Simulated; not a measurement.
# SrMnO3 (Pm-3m): electronic structure

Aim: bands, density of states, charges and moments of SrMnO3 (Pm-3m) at its relaxed cell.

Computed with an electronic-structure code (DFT r²SCAN, scalar-relativistic, plane waves, PAW, unless a step's input says otherwise).

**What was measured.**

Cubic perovskite SrMnO$_3$: measured structure, magnetic transition and phonons

The values concern the cubic $Pm\bar{3}m$ perovskite, not the hexagonal 4H polymorph. Except where single crystals are named, they were measured on ceramics of composition near SrMnO$_{2.99}$, with about $3.6\times10^{20}$ carriers per cm$^3$ [1].

X-ray diffraction gives $a = 3.7988 \pm 0.0003$ Å at 170 K, in the antiferromagnetic phase, and $3.8062 \pm 0.0004$ Å at 303 K, in the paramagnetic phase. The change is linear, with no anomaly near the Néel temperature [1].

Differential scanning calorimetry places the antiferromagnetic transition at 233 K, without thermal hysteresis [1].

Infrared reflectivity gives the polar $F_{1u}$ modes. At low temperature, in the antiferromagnetic phase, TO1 lies at 164 cm$^{-1}$ in the ceramic [1]. Earlier work on single crystals annealed in high-pressure oxygen, quoted in the same paper, put TO1 at 180 cm$^{-1}$ and TO2 at 190 cm$^{-1}$ [1]. The paper attributes the coupling of these two modes in the crystals to their closeness, and finds it weaker in the ceramic, where TO1 stiffens less [1]. The room-temperature reflectivity above the phonon range gives $\varepsilon_\infty = 7.6$ [1].

Raman scattering at 80 K shows peaks at 192 and 508 cm$^{-1}$, assigned to TO2 and TO4 by their frequencies [1]. Both modes are Raman-forbidden in the ideal cubic structure.

Sources

[1] "Strong spin-phonon coupling in infrared and Raman spectra of SrMnO3" (2014, arXiv:1402.2165)

Compared below:

From “Strong spin-phonon coupling in infrared and Raman spectra of SrMnO3”, 2014, arxiv:1402.2165, for a ceramic of SrMnO3 at 303 K: lattice constant a 3.8062 ± 0.0004 Å.

The runs below are set against these values where they give the same quantity.

## (1) The starting structure

Symmetry: Pm-3m, No. 221, cubic system. Conventional cell: a = 3.791 Å, b = 3.791 Å, c = 3.791 Å, α = 90.00°, β = 90.00°, γ = 90.00°. Sr (site symmetry m-3m) is surrounded by 12 O at 2.68 Å. Around Mn (site symmetry m-3m) lie 6 O at 1.90 Å. O (site symmetry 4/mmm) has 2 Mn at 1.90 Å and 4 Sr at 2.68 Å as nearest neighbours.

Structure file:

```cif
data_structure
_symmetry_space_group_name_H-M 'P 1'
_symmetry_Int_Tables_number 1
_cell_length_a 5.3613
_cell_length_b 5.3613
_cell_length_c 5.3613
_cell_angle_alpha 60.000
_cell_angle_beta 60.000
_cell_angle_gamma 60.000
_cell_volume 108.97
loop_
_atom_site_label
_atom_site_type_symbol
_atom_site_fract_x
_atom_site_fract_y
_atom_site_fract_z
_atom_site_occupancy
Sr1 Sr 0.25000 0.25000 0.25000 1
Mn1 Mn 0.00000 0.00000 0.00000 1
O1 O 0.75000 0.25000 0.25000 1
O2 O 0.25000 0.75000 0.25000 1
O3 O 0.25000 0.25000 0.75000 1
Sr2 Sr 0.75000 0.75000 0.75000 1
Mn2 Mn 0.50000 0.50000 0.50000 1
O4 O 0.25000 0.75000 0.75000 1
O5 O 0.75000 0.25000 0.75000 1
O6 O 0.75000 0.75000 0.25000 1
```

Starting moments: Mn 2.63, -2.63 μB.

## (2) Bands and density of states at the final cell

File input.yaml:

```yaml
crystal:
  lattice:
    - [0.0, 3.7910417001, 3.7910417001]
    - [3.7910417001, 0.0, 3.7910417001]
    - [3.7910417001, 3.7910417001, 0.0]
  atoms:
    - { symbol: Sr, position: [0.25, 0.25, 0.25] }
    - { symbol: Mn, position: [0.0, 0.0, 0.0], spin: 2.63 }
    - { symbol: O, position: [-0.2500000003, 0.2500000003, 0.2500000003] }
    - { symbol: O, position: [0.2500000003, -0.2500000003, 0.2500000003] }
    - { symbol: O, position: [0.2500000003, 0.2500000003, -0.2500000003] }
    - { symbol: Sr, position: [0.75, 0.75, 0.75] }
    - { symbol: Mn, position: [0.5, 0.5, 0.5], spin: -2.63 }
    - { symbol: O, position: [0.2500000003, 0.7499999997, 0.7499999997] }
    - { symbol: O, position: [0.7499999997, 0.2500000003, 0.7499999997] }
    - { symbol: O, position: [0.7499999997, 0.7499999997, 0.2500000003] }
basis:
  ecutwfc: 500
  ecutrho_ratio: 4
kpoints:
  mp_grid: { grid: [6, 6, 6] }
  band_path:
    path:
      - [[0.0, 0.0, 0.0], [0.5, 0.0, 0.5], [0.5, 0.5, 1.0], [0.0, 0.0, 0.0], [1.0, 1.0, 1.0], [0.5, 0.0, 0.5]]
      - [[1.0, 1.0, 1.0], [0.5, 0.5, 1.0]]
    npoints: 10
hamiltonian:
  xc: r2scan
scf:
  occupations: { method: gaussian, width: 0.05 }
  n_extra_bands: 34
output:
  forces: true
  stress: true
  eigenvalues: true
  populations: true
  dos: { projected: true, de: 0.02, nscf_kmesh: { grid: [9, 9, 9] } }
  bader: false
magnetization:
  spin_polarized: true
checkpoint:
  read: start.run
  write: ck
  compress: false
  write_wavefunctions: false
  write_every: 100000
```

start.run is the folder with the converged state of an earlier run on this cell.

Launch:

```console
$ dft run input.yaml --threads 4 --pin off --max-ram 10240MiB --backend cpu --events-out ev --progress --plain --runs-dir out
```

Log:

```text
Warning: checkpoint.read: spin seed differs: saved 4144646d63fb…, current 22b08b89a6e1…; the loaded state replaces the seed-built initial guess (but the starting_ns of a DFT+U solve that opens without the state's occupation matrices), so the run may converge into the producing seed's basin, or, where the symmetry group that follows from this deck's starting moments and starting_ns does not hold the saved magnetisation, lose that magnetisation at its first build. Where atoms have moved since the state was saved, this difference can also decide whether moments are moved with them. A self-consistent run of this deck without the state starts from its starting moments and, under a DFT+U term, its starting_ns
Warning: RAYON_NUM_THREADS=4 ignored (pool sized by the plan → 4); use --threads N
scf.n_extra_bands = 34 over 43 filled bands (N_el = 86.0): the run solves 77 bands
Engine: dft, x86_64-unknown-linux-gnu
Pseudopotentials: kind: paw
Pseudopotential: Sr, paw, valence charge 10, recommended cutoff 500 eV (meta_gga), Sr.paw
Pseudopotential: Mn, paw, valence charge 15, recommended cutoff 500 eV (meta_gga), Mn.paw
Pseudopotential: O, paw, valence charge 6, recommended cutoff 500 eV (meta_gga), O.paw
Functional definition: r2SCAN
  parameter k0 = 0.174
  parameter k1 = 0.065
  parameter a1 = 4.9479
  exchange = r2scan_x(k0 = k0, k1 = k1, a1 = a1)
  correlation = r2scan_c
Crystal: 10 atoms, lattice volume = 108.970 Å³
Basis set: ecut = 500 eV, 2733 PW (Γ), exchange–correlation on 160×160×160 points (64 copies of the dense FFT grid, shifted against one another)
Bands: 77, of which v1, the nominal top of the filled ones, is band 43 counted from 1 (42 counted from 0)
Symmetry: 48 space group operations
Space group: Fm-3m (ITA 225), of the structure as read, at distance tolerance 4.8e-5 Å
Magnetic group: BNS 225.121 (UNI 1623), of the structure as read, at distance tolerance 4.8e-5 Å
k-points: 16 of 216
Non-local potential: Sr, projectors of the file, l = 0: 3, l = 1: 2, l = 2: 2
Non-local potential: Mn, projectors of the file, l = 0: 3, l = 1: 2, l = 2: 3, l = 3: 1
Non-local potential: O, projectors of the file, l = 0: 2, l = 1: 2, l = 2: 1
PAW form: soft (Blöchl's): semilocal exchange-correlation on the pseudo side does not see the compensation charge
PAW frozen core: Sr, regenerated for the run's functional (the file was generated under x = pbe(κ = 0.804, μ = 0.2195149727645171), c = pbe(β = 0.06672455060314922))
PAW frozen core: Mn, regenerated for the run's functional (the file was generated under x = pbe(κ = 0.804, μ = 0.2195149727645171), c = pbe(β = 0.06672455060314922))
PAW frozen core: O, regenerated for the run's functional (the file was generated under x = pbe(κ = 0.804, μ = 0.2195149727645171), c = pbe(β = 0.06672455060314922))
PAW one-centre angular grid: Sr, 302 points (default); XC on 160 Gauss nodes
PAW one-centre angular grid: Mn, 590 points (default); XC on 160 Gauss nodes
PAW one-centre angular grid: O, 302 points (default); XC on 160 Gauss nodes
Initial density: read from a saved state, or passed on in memory by an earlier SCF of this step, an earlier step, the calling program or the single point that the run made first
Stability of the state it starts from, as read at its close in the collinear treatment: not read, because the mixer in use, unlike msr1, does not test its closes by its own steps (another_mixer); its run was given moments
Starting moments: Σ|m| = 5.26 μB on 2 of 10 sites; this step starts from the density that it was given
Initial wavefunctions: pseudopotential atomic-orbital guess
Functional: x = r2scan, c = r2scan; τ floored in thin density (d = 2e-4 eV/Å³)
the translation (0.5, 0.5, 0.5) carries every atom to within crystal.symmetry.tolerance of an atom of its element with the starting moment reversed, but both spin channels are solved: the run starts from a saved state that isn't shown to keep it, or this solve from the single point that its walk made first
iter 1 solved again at ethr=7.13e-7 eV; its pass at ethr=3.10e-3 eV (dr2=6.13e-4 eV) is discarded
SCF iter   1: F=—  HF=-18340.069160 eV  |F-HF|=—  |Δ(HF+E_count)|=         —  Δρ=4.76e-7 (↑4.76e-7 ↓4.14e-7)  dr2=1.22e-9  dr2_τ=6.62e-11  dr2_m=3.32e-11  M=0.000 μB ∫|m|=5.804 μB  β_m=0.30  ethr=7.13e-7  ⟨swp⟩=5.6  Hψ=19581  notcnv=0  defer=1
eigensolver tolerance schedule: the retry pair's looser diagonalisation over-reported the residual by 503710.59 of it (diagonalisation noise at an unbounded share of the residual, at the tolerance the schedule requests for it); recorded, not acted on — ethr = c·dr2/N_el stays at c = 1.0e-1
preconditioner: auto → Resta (q_TF=auto, 2.623 Å⁻¹)  ε∞=3.1  [insulator: Δε(μ)=0.962 eV  Ē_g=19.825 eV  σ=0.050 eV  W_gap=1.00  n_scr=26 (ndim 8)  ℏωp=28.9 eV  f_vac=0.000  D(μ)=0.00/eV (n_scr^D=0)  ε∞_Penn≈3.1]
spin=Collinear: Resta preconditioning applied to the charge; magnetization (m = ρ↑ − ρ↓) channel mixes plain (no charge-response kernel on spin).
SCF iter   2: F=—  HF=-18340.069171 eV  |F-HF|=—  |Δ(HF+E_count)|=   1.09e-5  Δρ=3.51e-7 (↑3.51e-7 ↓3.27e-7)  dr2=1.98e-10  dr2_τ=7.74e-11  dr2_m=6.82e-12  M=0.000 μB ∫|m|=5.804 μB  β_m=0.30  ethr=1.42e-12  ⟨swp⟩=11.3  Hψ=13798  notcnv=0  κ⁻¹=1.0e0(r=1)
SCF iter   3: F=-18340.069171 eV  HF=-18340.069171 eV  |F-HF|=1.82e-11  |Δ(HF+E_count)|=  3.64e-12  Δρ=2.45e-7 (↑2.45e-7 ↓2.34e-7)  dr2=8.59e-11  dr2_τ=9.56e-12  dr2_m=4.58e-12  M=0.000 μB ∫|m|=5.804 μB  ethr=1.00e-12  ⟨swp⟩=1.0  Hψ=5056  notcnv=0
SCF 1 converged in 3 iterations: F = -18340.069171 eV  dr2 = 8.59e-11
this state was not tested for a lower state beside it, because the mixer in use, unlike msr1, does not test its closes by its own steps (another_mixer; see scf.mixing.algorithm and scf.lower_state_search)
NSCF: frozen V_eff on 62 k-points
the translation (0.5, 0.5, 0.5) carries every atom to within crystal.symmetry.tolerance of an atom of its element with the starting moment reversed, but both spin channels are solved: the SCF whose density it solves on was not solved under it
NSCF: frozen V_eff on 35 k-points
the translation (0.5, 0.5, 0.5) carries every atom to within crystal.symmetry.tolerance of an atom of its element with the starting moment reversed, but both spin channels are solved: the SCF whose density it solves on was not solved under it
SCF converged after 3 iterations
Magnetization: 0.0000 μB (43.0000 up, 43.0000 down)
Absolute magnetization: 5.8025 μB (∫|ρ↑−ρ↓|, with the PAW one-centre terms)
Spin contamination: 2.9295 ħ² per cell (⟨S²⟩ above its minimum at these occupations)
Per-site moments (μB) at R_I (Å): [(-1.0166393986406385e-8, 1.1057769087344465), (2.38654034277426, 0.7819023515839079), (2.475049872190656e-8, 0.7819023497073422), (2.475049866019882e-8, 0.7819023497073422), (2.4750498776403942e-8, 0.7819023497073422), (-1.0166394035009491e-8, 1.105776908734446), (-2.3865403662757982, 0.7819023497073421), (2.475049847655199e-8, 0.7819023497073421), (2.475049871506409e-8, 0.7819023497073421), (2.4750498441722454e-8, 0.7819023497073421)]
Free energy (F): -18340.069171 eV
Harris-Foulkes:  -18340.069171 eV  (|F-HF|=1.82e-11)
Internal energy: -18340.069171 eV  (E = F + TS)
E sigma→0 (E₀):  -18340.069171 eV
Fermi energy:    11.087265 eV
--- Per-component energies (eV) ---
  E_band       = -665.177013
  E_kinetic    = 2158.410743
  E_local      = -7392.886238  (includes V_loc(G=0)·N_el)
  E_nonlocal   = 1161.902217
  E_hartree    = 2778.092797
  E_xc         = -993.655455
  E_vxc        = -1320.120541  (∫ρ·V_xc dr)
  E_paw        = -8999.408629  (= ΣΔE_a)
  E_vpaw       = -909.464201  (= ΣTr[D̂ρ^β])
  E_aug_tail   = 0.006239  (compensation charges beyond the density's cutoff)
  E_vtau       = 80.788696  (kinetic-family band-sum trace: ∫τ·v_τ [+ j·A + Jᵃ·Aᵃ] dr)
  E_ewald      = -7051.481040
  E_core_change = -1.049805  (= ΣΔE_core)
  E_smearing   = -0.000000  (= −TS)
  E_closure    = -0.000000  (closes the sum)
  Σ components = -18340.069171   (vs F -18340.069171, Δ=0.00e0)
--- Forces (eV/Å), atoms counted from 1 ---
  atom   1  Sr     0.00000000    -0.00000000     0.00000000
  atom   2  Mn    -0.00000000     0.00000000    -0.00000000
  atom   3  O      0.00000000    -0.00000000     0.00000000
  atom   4  O     -0.00000000     0.00000000     0.00000000
  atom   5  O     -0.00000000     0.00000000     0.00000000
  atom   6  Sr    -0.00000000    -0.00000000    -0.00000000
  atom   7  Mn     0.00000000    -0.00000000     0.00000000
  atom   8  O     -0.00000000     0.00000000     0.00000000
  atom   9  O      0.00000000    -0.00000000     0.00000000
  atom  10  O     -0.00000000     0.00000000    -0.00000000
  max |Σ_I F_I| component: 1.27e-25 eV/Å
--- Stress (GPa, compression-positive) ---
        0.009739       0.000000       0.000000
       -0.000000       0.009739       0.000000
       -0.000000      -0.000000       0.009739
  P = ⅓ Tr σ = 0.0097 GPa (0.097 kbar)
--- Band table (eV; the first three rows and the last of 32) ---
  k-point 0 ↑: bands = ["-74.1249", "-70.3457", "-41.5676", "-41.5676", "-41.5676", "-37.7882", "-37.7882", "-37.7882", "-22.6176", "-22.5196", "-8.5476", "-7.1427", "-7.1427", "-7.1427", "-7.0874", "-7.0874", "-4.3838", "-4.3838", "-4.3838", "-4.0310", "-4.0310", "-4.0310", "4.2904", "5.2414", "5.2414", "5.9105", "5.9105", "5.9105", "6.7297", "6.7297", "6.7297", "8.9223", "8.9223", "8.9223", "9.2915", "9.2915", "9.2915", "10.1249", "10.1249", "10.1249", "10.6067", "10.6067", "10.6067", "11.5684", "11.5684", "13.2673", "13.2673", "13.2673", "16.3853", "16.3853", "17.0014", "17.0014", "18.7173", "18.8493", "18.8493", "18.8493", "19.9733", "19.9733", "19.9733", "21.7711", "21.7711", "23.1404", "24.8639", "27.1354", "27.1354", "27.1354", "28.5981", "28.5981", "28.5981", "28.8056", "29.8928", "29.8928", "29.8928", "32.4139", "32.4139", "32.4139", "32.5267"]
  k-point 1 ↑: bands = ["-74.1249", "-70.3457", "-41.5676", "-41.5676", "-41.5676", "-37.7882", "-37.7882", "-37.7882", "-22.6100", "-22.5253", "-8.5253", "-7.3562", "-7.1640", "-7.1640", "-7.1153", "-7.1153", "-4.3123", "-4.3123", "-4.1814", "-4.0052", "-4.0052", "-3.9294", "4.5057", "5.3357", "5.3357", "5.8308", "5.9503", "5.9503", "6.4987", "6.6604", "6.6604", "8.4205", "8.4205", "8.7051", "9.3706", "9.5221", "9.5221", "9.8588", "9.8588", "9.9036", "10.3836", "10.3836", "10.5079", "12.0855", "12.0855", "13.2473", "13.2749", "13.2749", "16.1038", "16.1038", "17.3831", "17.3831", "19.1442", "19.1605", "19.2102", "19.2102", "20.1780", "20.1780", "20.2078", "21.5574", "21.5574", "23.4102", "25.1273", "26.7794", "27.2353", "27.2353", "28.0782", "28.7815", "28.7815", "28.8034", "29.6391", "29.6391", "29.9369", "30.8493", "31.8675", "31.8675", "32.4408"]
  k-point 2 ↑: bands = ["-74.1249", "-70.3457", "-41.5676", "-41.5676", "-41.5676", "-37.7883", "-37.7882", "-37.7882", "-22.5900", "-22.5413", "-8.4224", "-7.7886", "-7.2014", "-7.2014", "-7.1723", "-7.1723", "-4.1524", "-4.1524", "-3.9732", "-3.9732", "-3.8202", "-3.7239", "4.9766", "5.5839", "5.5839", "5.7437", "6.0671", "6.0671", "6.0957", "6.4572", "6.4572", "7.7421", "7.7421", "7.9533", "9.4298", "9.4298", "9.5923", "9.6777", "9.8456", "9.8456", "9.9252", "9.9252", "10.2471", "12.9999", "12.9999", "13.2022", "13.2811", "13.2811", "15.4386", "15.4386", "18.2922", "18.2922", "19.6953", "19.7353", "19.7353", "19.7371", "20.6628", "20.6628", "21.1104", "21.1104", "21.2733", "23.9195", "25.5581", "25.7645", "27.5685", "27.5685", "28.0125", "28.4901", "28.8419", "28.8419", "29.0234", "29.3361", "29.3361", "29.8174", "31.3891", "31.3891", "31.5329"]
  k-point 15 ↓: bands = ["-74.1249", "-70.3457", "-41.5676", "-41.5676", "-41.5676", "-37.7883", "-37.7882", "-37.7882", "-22.5710", "-22.5553", "-8.4394", "-8.0497", "-7.4261", "-7.2590", "-7.2088", "-7.0654", "-3.9273", "-3.8968", "-3.8843", "-3.7957", "-3.6889", "-3.5487", "4.7776", "5.0352", "5.3815", "5.4767", "5.9810", "6.2698", "6.3712", "6.7899", "7.0332", "7.7749", "7.9451", "8.3472", "8.4082", "8.7737", "8.9058", "9.0917", "9.1902", "9.7707", "10.2862", "10.3215", "10.4345", "12.1317", "12.5249", "13.1993", "13.4330", "13.5831", "14.8738", "15.8867", "19.3369", "19.8404", "19.9138", "20.2322", "20.3924", "20.9897", "21.2157", "21.2226", "21.6245", "21.6446", "23.3931", "24.2652", "24.2844", "24.4153", "26.2389", "26.6077", "26.6146", "27.1318", "28.1563", "28.3093", "28.3501", "29.0663", "29.0897", "29.2950", "30.0203", "31.6775", "32.3617"]
--- Löwdin populations: 10 sites ---
  site symbol       q [e]    m [muB]
     0     Sr      8.2602    -0.0000
     1     Mn     13.6106     2.5952
     2      O      6.9312     0.0000
     3      O      6.9312     0.0000
     4      O      6.9312     0.0000
     5     Sr      8.2602    -0.0000
     6     Mn     13.6106    -2.5952
     7      O      6.9312     0.0000
     8      O      6.9312     0.0000
     9      O      6.9312     0.0000
  spilling = 0.007807 (of n_electrons = 86.000000)
```

Run time: 36 s. Hardware: 4 threads of Intel Xeon at 2.70GHz, shared host; peak memory 1.1 GiB.

Read off: volume 10.897 Å³/atom, pressure 0.01 GPa, mesh gap 0.96 eV, moments in the atoms' spheres Mn 2.39, -2.39 μB.

Band energies at the corners of the path (eV from the valence-band top), the three nearest on each side:

| point | filled | empty |
| --- | --- | --- |
| Γ ↑ | 0.00 0.00 0.00 | 0.96 0.96 2.66 |
| X ↑ | -0.16 -0.16 -0.09 | 0.97 1.88 2.53 |
| M ↑ | -0.16 -0.16 -0.09 | 0.97 1.88 2.53 |
| R ↑ | 0.00 0.00 0.00 | 0.96 0.96 2.66 |
| Γ ↓ | 0.00 0.00 0.00 | 0.96 0.96 2.66 |
| X ↓ | -0.16 -0.16 -0.09 | 0.97 1.88 2.53 |
| M ↓ | -0.16 -0.16 -0.09 | 0.97 1.88 2.53 |
| R ↓ | 0.00 0.00 0.00 | 0.96 0.96 2.66 |

Highest filled and lowest empty level along the path:

| distance (1/Å) | highest filled (eV) | lowest empty (eV) |
| --- | --- | --- |
| 0.00 | 0.00 | 0.96 |
| 0.17 | -0.01 | 0.96 |
| 0.33 | -0.03 | 0.97 |
| 0.50 | -0.06 | 0.97 |
| 0.66 | -0.08 | 0.97 |
| 0.83 | -0.09 | 0.97 |
| 0.99 | -0.16 | 1.27 |
| 1.16 | -0.18 | 1.60 |
| 1.33 | -0.18 | 1.60 |
| 1.49 | -0.16 | 1.27 |
| 1.66 | -0.09 | 0.97 |
| 1.89 | -0.19 | 1.60 |
| 2.13 | -0.28 | 1.79 |
| 2.36 | -0.28 | 1.55 |
| 2.59 | -0.08 | 1.20 |
| 2.83 | 0.00 | 0.96 |
| 3.12 | -0.14 | 1.65 |
| 3.40 | -0.49 | 2.58 |
| 3.69 | -0.49 | 2.58 |
| 3.98 | -0.14 | 1.65 |
| 4.26 | 0.00 | 0.96 |
| 4.50 | -0.08 | 1.20 |
| 4.73 | -0.28 | 1.55 |
| 4.97 | -0.28 | 1.79 |
| 5.20 | -0.19 | 1.60 |
| 5.44 | -0.09 | 0.97 |
| 5.52 | 0.00 | 0.96 |
| 5.69 | -0.02 | 0.96 |
| 5.85 | -0.05 | 0.97 |
| 6.02 | -0.07 | 0.97 |
| 6.18 | -0.09 | 0.97 |

The density of states, summed over windows 1 eV wide (valence-band top at zero):

| from | to | up | down | O 2p | Mn 3d |
| --- | --- | --- | --- | --- | --- |
| -7 | -6 | 0.10 | 0.10 | 0.15 | 0.01 |
| -6 | -5 | 3.10 | 3.10 | 3.76 | 2.10 |
| -5 | -4 | 4.46 | 4.46 | 5.05 | 3.52 |
| -4 | -3 | 2.18 | 2.18 | 3.56 | 0.58 |
| -3 | -2 | 2.35 | 2.35 | 3.16 | 1.31 |
| -2 | -1 | 4.29 | 4.29 | 7.37 | 0.80 |
| -1 | 0 | 4.53 | 4.53 | 7.22 | 1.58 |
| 0 | 1 | 0.01 | 0.01 | 0.00 | 0.01 |
| 1 | 2 | 0.94 | 0.94 | 0.37 | 1.31 |
| 2 | 3 | 4.05 | 4.05 | 1.87 | 5.93 |
| 3 | 4 | 0.11 | 0.11 | 0.06 | 0.13 |

The projection uses the shells of the potentials' files: it has no valence p orbitals on Mn, so such weight is missing from the shares.

Spin moments on the atoms, as numbers (put along z; the direction is arbitrary without spin–orbit coupling):

| atom | x (μB) | y (μB) | z (μB) |
| --- | --- | --- | --- |
| Mn2 | 0.00 | 0.00 | 2.39 |
| Mn7 | 0.00 | 0.00 | -2.39 |

## (3) Results

```
               quantity                        value
               pressure                     0.01 GPa
                    gap  0.96 eV on the path, direct
spin moments in spheres            Mn 2.39, -2.39 μB
```

**Reading.** Only this one magnetic order is considered here. The valence top lies at Γ and the conduction bottom at Γ, 0.96 eV higher: a direct gap; the top 0.3 eV of the valence band is led by O 2p (84 % of the projected weight), the lowest 0.5 eV of the conduction band by Mn 3d (77 % of the projected weight). A measured lattice constant a of SrMnO3 is 3.8062 Å (303 K; ceramic; “Strong spin-phonon coupling in infrared and Raman spectra of SrMnO3”, 2014, arxiv:1402.2165); the calculated 3.791 Å misses it by -0.4 %. 2 values of this kind are on record (3.7988 to 3.8062 Å); this one was drawn at random, those with a stated uncertainty first. The calculation is for 0 K without zero-point motion.

These are semilocal Kohn-Sham gaps, which aren't the measured quantity. Such gaps usually fall short of the measured ones.
